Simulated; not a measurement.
**Bh²⁺ in [Rn] 5f14 6d4 7s1: an all-electron calculation**

Aim: the levels, the sizes of the orbitals and the parts of the energy of the bohrium ion Bh2+.

The numbers are computed with a radial shooting solver on a logarithmic mesh, Libxc functionals (scalar-relativistic Kohn-Sham, PBE, spin-polarised, spherical densities, finite nucleus; open shells are filled with parallel spins first), except any that are marked as measured or tabulated.

**1. The atom as given**

* element: bohrium (Z = 107)
* charge: +2
* electrons: 105
* configuration: [Rn] 5f14 6d4 7s1
* nuclear rms radius: 5.9733 fm

The outer shells:

Bh²⁺
```
[Rn] core
5f [↑↓][↑↓][↑↓][↑↓][↑↓][↑↓][↑↓]
6d [↑ ][↑ ][↑ ][↑ ][  ]
7s [↑ ]
```

In the logs a row gives level, spin channel, occupation and eigenvalue; Etot, Ekin, Encl (electron-nucleus), Eh (Hartree) and Exc are energies, all in hartree; err is the last residual, it the number of iterations.

**2. The calculation**

Settings of this run:

```text
Z 107
configuration [Rn] 5f14 6d4 7s1 7p0 6f0
relativity scalar-relativistic
functional pbe,pbe
spin polarised
nucleus finite rms 5.9733 fm
c 137.035999084
```

Run with:

```bash
$ python run_ks.py task.json out
```

The same process makes all the runs of this session.

Standard output:

```text
1s      1   1.0000       -6243.07242804
2s      1   1.0000       -1243.42816481
2p      1   3.0000        -963.91222453
3s      1   1.0000        -329.21773041
3p      1   3.0000        -254.07608737
3d      1   5.0000        -203.84649245
4s      1   1.0000         -91.83710018
4p      1   3.0000         -67.46712296
4d      1   5.0000         -48.32769180
4f      1   7.0000         -29.87834396
5s      1   1.0000         -23.02292302
5p      1   3.0000         -15.03709032
5d      1   5.0000          -8.24215210
5f      1   7.0000          -2.02149078
6s      1   1.0000          -4.28141035
6p      1   3.0000          -2.31744827
6d      1   4.0000          -0.83719292
7s      1   1.0000          -0.87788537
7p      1   0.0000          -0.52321129
6f      1   0.0000          -0.18449137
1s      2   1.0000       -6243.07197475
2s      2   1.0000       -1243.42403358
2p      2   3.0000        -963.90848282
3s      2   1.0000        -329.21632282
3p      2   3.0000        -254.07465916
3d      2   5.0000        -203.84376194
4s      2   1.0000         -91.83371621
4p      2   3.0000         -67.46399326
4d      2   5.0000         -48.32395886
4f      2   7.0000         -29.87484101
5s      2   1.0000         -23.01491510
5p      2   3.0000         -15.03018056
5d      2   5.0000          -8.23512545
5f      2   7.0000          -2.00225375
6s      2   1.0000          -4.24268844
6p      2   3.0000          -2.23944847
6d      2   0.0000          -0.71866390
7s      2   0.0000          -0.75930697
7p      2   0.0000          -0.42437247
6f      2   0.0000          -0.13347393
Etot -41478.94297084458
Ekin 52901.757215177226
Encl -108687.04045021889
Eh 14931.105296277396
Exc -624.7650320803115
err 1.8173765393364363e-08
it 15
```

Wall time 0.48 s (1 thread of Arm Neoverse N1, shared host); peak memory 0.24 GiB.

Residual by iteration: 2.7e+01, 1.4e+01, 2.0e+00, 4.4e-01, 1.1e-01, 1.7e-02, 8.2e-03, 5.7e-04, 2.9e-05, 1.1e-05, 5.1e-07, 4.9e-07, 4.2e-08, 1.8e-08, 1.8e-08.

**3. Shells**

From the orbitals of this run (lengths in bohr):

| level | occupation | energy (eV) | <r> | outermost maximum (interpolated) | 90 % within | nodes |
| --- | --- | --- | --- | --- | --- | --- |
| 1s up | 1 | -169883 | 0.01069 | 0.00594 | 0.0202 | 0 |
| 1s down | 1 | -169883 | 0.01069 | 0.00594 | 0.0202 | 0 |
| 2s up | 1 | -33835 | 0.04483 | 0.0375 | 0.0707 | 1 |
| 2s down | 1 | -33835 | 0.04483 | 0.0375 | 0.0707 | 1 |
| 2p up | 3 | -26229 | 0.04412 | 0.0339 | 0.0725 | 0 |
| 2p down | 3 | -26229 | 0.04412 | 0.0339 | 0.0725 | 0 |
| 3s up | 1 | -8958.5 | 0.1165 | 0.108 | 0.172 | 2 |
| 3s down | 1 | -8958.4 | 0.1165 | 0.108 | 0.172 | 2 |
| 3p up | 3 | -6913.8 | 0.1247 | 0.115 | 0.187 | 1 |
| 3p down | 3 | -6913.7 | 0.1247 | 0.115 | 0.187 | 1 |
| 3d up | 5 | -5546.9 | 0.1146 | 0.0947 | 0.177 | 0 |
| 3d down | 5 | -5546.9 | 0.1146 | 0.0947 | 0.177 | 0 |
| 4s up | 1 | -2499.0 | 0.2489 | 0.239 | 0.356 | 3 |
| 4s down | 1 | -2498.9 | 0.2489 | 0.239 | 0.356 | 3 |
| 4p up | 3 | -1835.9 | 0.2757 | 0.263 | 0.397 | 2 |
| 4p down | 3 | -1835.8 | 0.2757 | 0.263 | 0.397 | 2 |
| 4d up | 5 | -1315.1 | 0.2847 | 0.266 | 0.419 | 1 |
| 4d down | 5 | -1315.0 | 0.2847 | 0.266 | 0.419 | 1 |
| 4f up | 7 | -813.03 | 0.2720 | 0.225 | 0.415 | 0 |
| 4f down | 7 | -812.94 | 0.2720 | 0.225 | 0.415 | 0 |
| 5s up | 1 | -626.49 | 0.4966 | 0.479 | 0.698 | 4 |
| 5s down | 1 | -626.27 | 0.4966 | 0.479 | 0.698 | 4 |
| 5p up | 3 | -409.18 | 0.5696 | 0.543 | 0.807 | 3 |
| 5p down | 3 | -408.99 | 0.5696 | 0.543 | 0.807 | 3 |
| 5d up | 5 | -224.28 | 0.6491 | 0.600 | 0.938 | 2 |
| 5d down | 5 | -224.09 | 0.6488 | 0.600 | 0.937 | 2 |
| 6s up | 1 | -116.50 | 1.054 | 0.976 | 1.49 | 5 |
| 6s down | 1 | -115.45 | 1.048 | 0.973 | 1.48 | 5 |
| 6p up | 3 | -63.061 | 1.330 | 1.19 | 1.91 | 4 |
| 6p down | 3 | -60.938 | 1.314 | 1.18 | 1.88 | 4 |
| 5f up | 7 | -55.008 | 0.8323 | 0.686 | 1.28 | 1 |
| 5f down | 7 | -54.484 | 0.8253 | 0.685 | 1.27 | 1 |
| 7s up | 1 | -23.888 | 2.542 | 2.29 | 3.62 | 6 |
| 6d up | 4 | -22.781 | 1.961 | 1.63 | 2.93 | 3 |
| 7s down | 0 | -20.662 | 2.574 | 2.31 | 3.67 | 6 |
| 6d down | 0 | -19.556 | 1.956 | 1.60 | 2.94 | 3 |
| 7p up | 0 | -14.237 | 3.418 | 3.05 | 4.90 | 5 |

The radial density on a logarithmic grid:

| r (bohr) | 4πr²ρ (e/bohr) |
| --- | --- |
| 0.000548 | 26.26 |
| 0.000871 | 44.41 |
| 0.00139 | 71.45 |
| 0.00220 | 107.0 |
| 0.00353 | 144.2 |
| 0.00562 | 164.3 |
| 0.00893 | 153.7 |
| 0.0142 | 140.4 |
| 0.0226 | 183.5 |
| 0.0359 | 219.4 |
| 0.0572 | 175.2 |
| 0.0909 | 216.6 |
| 0.145 | 156.2 |
| 0.230 | 167.7 |
| 0.366 | 78.18 |
| 0.582 | 64.26 |
| 0.925 | 30.63 |
| 1.47 | 11.06 |
| 2.34 | 2.726 |
| 3.72 | 0.3261 |

Electron localisation function: r (bohr), ELF and a bar.

```
 0.000470  1.00 ##############################
 0.000748  1.00 ##############################
  0.00119  1.00 ##############################
  0.00189  1.00 ##############################
  0.00301  1.00 ##############################
  0.00479  0.98 #############################
  0.00761  0.86 ##########################
   0.0121  0.41 ############
   0.0193  0.44 #############
   0.0306  0.75 ######################
   0.0487  0.48 ##############
   0.0781  0.53 ################
    0.124  0.57 #################
    0.198  0.51 ###############
    0.314  0.55 #################
    0.500  0.54 ################
    0.795  0.51 ###############
     1.26  0.52 ###############
     2.01  0.47 ##############
     3.20  0.36 ###########
     5.08  0.02 #
```

Radial Coulomb (F) and exchange (G) integrals, eV:

| integral | shells | value |
| --- | --- | --- |
| F0 | 6d, 6d | 12.537 |
| F2 | 6d, 6d | 6.695 |
| F4 | 6d, 6d | 4.471 |
| F0 | 6d, 7s | 10.652 |
| G2 | 6d, 7s | 4.006 |
| F0 | 6d, 5f | 15.681 |
| F2 | 6d, 5f | 4.593 |
| F4 | 6d, 5f | 2.283 |
| G1 | 6d, 5f | 1.799 |
| G3 | 6d, 5f | 1.520 |

X-ray form factor f at sin θ/λ (1/Å): 0.05: 103.90, 0.15: 96.62, 0.25: 86.80, 0.4: 73.15, 0.6: 59.16, 1: 42.22, 1.5: 30.77.

**4. Results**

| quantity | value |
| --- | --- |
| total energy | -41478.9430 hartree |
| exchange-correlation share of it | 1.51 % |
| −T/E | 1.2754 |
| highest occupied level | 6d up, -22.781 eV |
| most extended occupied level | 7s up, <r> = 2.54 bohr |
| radius at density 0.001 e/bohr³ | 4.00 bohr |
| maxima of the radial density | 5 |
| ionisation energy, NIST | 26.7 (semi-emp.) eV |

What this shows: The radial density shows 5 maxima for 7 occupied principal shells; where shells overlap, one shows as a shoulder or not at all. Relativity lifts −T/E to 1.275. The top level binds by 22.781 eV, 85 % of the NIST ionisation energy of 26.7 eV; the potential of a semilocal functional falls off too fast, so its top eigenvalue is too shallow. Open shells are spherical and high-spin; term and fine-structure splittings are not resolved. Spin-orbit splitting is averaged out at the scalar-relativistic level.
